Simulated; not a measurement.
# Ti3Sn: from the listed structure to its properties

Aim: for Ti3Sn, find the equilibrium cell and compute bands, density of states and charges.

Program: an electronic-structure code. Level of theory: DFT PBEsol, scalar-relativistic, plane waves, PAW. These are calculated values, not measurements.

## 1. Starting point

Symmetry: P6_3/mmc, No. 194, hexagonal system. Conventional cell: a = 5.912 Å, b = 5.912 Å, c = 4.756 Å, α = 90.00°, β = 90.00°, γ = 120.00°. Around Ti (site symmetry mm2) lie 8 Ti at 2.91 to 3.00 Å and 4 Sn at 2.94 to 2.96 Å. Around Sn (site symmetry -6m2) lie 12 Ti at 2.94 to 2.96 Å.

Coordinates:

```cif
data_structure
_symmetry_space_group_name_H-M 'P 1'
_symmetry_Int_Tables_number 1
_cell_length_a 5.9122
_cell_length_b 5.9122
_cell_length_c 4.7562
_cell_angle_alpha 90.000
_cell_angle_beta 90.000
_cell_angle_gamma 120.000
_cell_volume 143.98
loop_
_atom_site_label
_atom_site_type_symbol
_atom_site_fract_x
_atom_site_fract_y
_atom_site_fract_z
_atom_site_occupancy
Ti1 Ti 0.16425 0.32850 0.75000 1
Ti2 Ti 0.67150 0.83575 0.75000 1
Ti3 Ti 0.16425 0.83575 0.75000 1
Ti4 Ti 0.83575 0.67150 0.25000 1
Ti5 Ti 0.32850 0.16425 0.25000 1
Ti6 Ti 0.83575 0.16425 0.25000 1
Sn1 Sn 0.66667 0.33333 0.75000 1
Sn2 Sn 0.33333 0.66667 0.25000 1
```

The structure comes from the Materials Project (structure only).

(A quick probe on a coarse mesh, which set the mesh and smearing, is not shown.)

## 3. The relaxation

File input.yaml:

```yaml
crystal:
  lattice:
    - [5.912182085, 0.0, 0.0]
    - [-2.9560910425, 5.1200998774, 0.0]
    - [0.0, 0.0, 4.756222]
  atoms:
    - { symbol: Ti, position: [0.164251, 0.328502, 0.75] }
    - { symbol: Ti, position: [0.671498, 0.835749, 0.75] }
    - { symbol: Ti, position: [0.164251, 0.835749, 0.75] }
    - { symbol: Ti, position: [0.835749, 0.671498, 0.25] }
    - { symbol: Ti, position: [0.328502, 0.164251, 0.25] }
    - { symbol: Ti, position: [0.835749, 0.164251, 0.25] }
    - { symbol: Sn, position: [0.66666667, 0.33333333, 0.75] }
    - { symbol: Sn, position: [0.33333333, 0.66666667, 0.25] }
basis:
  ecutwfc: 420
kpoints:
  mp_grid: { grid: [9, 9, 8] }
hamiltonian:
  xc: pbesol
scf:
  occupations: { method: gaussian, width: 0.1 }
output:
  forces: true
  stress: true
  eigenvalues: true
relax:
  adjacent_minimum: "off"
  f_tol: 0.005
  max_steps: 80
  cell: { stress_tol: 0.05 }
```

Command:

```
> dft run input.yaml --threads 2 --pin off --max-ram 5120MiB --backend cpu --events-out ev --progress --plain --runs-dir out
```

Further runs follow: bands, states and charges.

What does the calculation give? Wanted: relaxed cell; volume; formation energy; gap; states at the Fermi level; Bader charges.

**Answer**, as computed:

| quantity | value |
| --- | --- |
| relaxed cell | a = 5.839 Å, b = 5.839 Å, c = 4.701 Å, α = 90.00°, β = 90.00°, γ = 120.00° |
| space group (0.01 Å) | P6_3/mmc (No. 194) |
| volume | 17.35 Å³/atom |
| formation energy (elements from runs with the same settings, not shown) | -0.35 eV/atom |
| gap | none (metal) |
| states at the Fermi level | 8.86 per eV per cell |
| Bader charges | Ti +0.50, Sn -1.50 e |

In words: The cell shrank by 3.6 % in volume on relaxing. Against the measured lattice constant a of Ti3Sn, 5.916 Å (quoted in “A New Reversible Phase Transformation of Intermetallic Ti3Sn”, 2019, pmc:6695773), the calculated 5.839 Å is off by -1.3 %. A measured lattice constant c of Ti3Sn is 4.764 Å (quoted in “A New Reversible Phase Transformation of Intermetallic Ti3Sn”, 2019, pmc:6695773); the calculated 4.701 Å misses it by -1.3 %. That is the cell relaxed with PBEsol, without thermal expansion or zero-point motion. There is no gap at this level. Of the projected weight within 0.25 eV of the Fermi level, the largest part is Ti 3d (92 %). Charge transfer between the atoms is strong (Bader charges up to 1.5 e).

**Sources of the measured values.**

“A New Reversible Phase Transformation of Intermetallic Ti3Sn”, 2019, pmc:6695773 quotes, for a bulk crystal of Ti3Sn: lattice constant a 5.916 ± 0.004 Å; lattice constant c 4.764 ± 0.004 Å.

Wall time of the runs with 8 atoms in the input: PBEsol single point (2 runs), 8.7 s to 2 min each; PBEsol cell relaxation, 2.2 min. They ran on 2 threads of AMD EPYC (Zen 3). The times give a sense of scale, and aren't a controlled comparison. The hosts were shared, and the program was a development build.
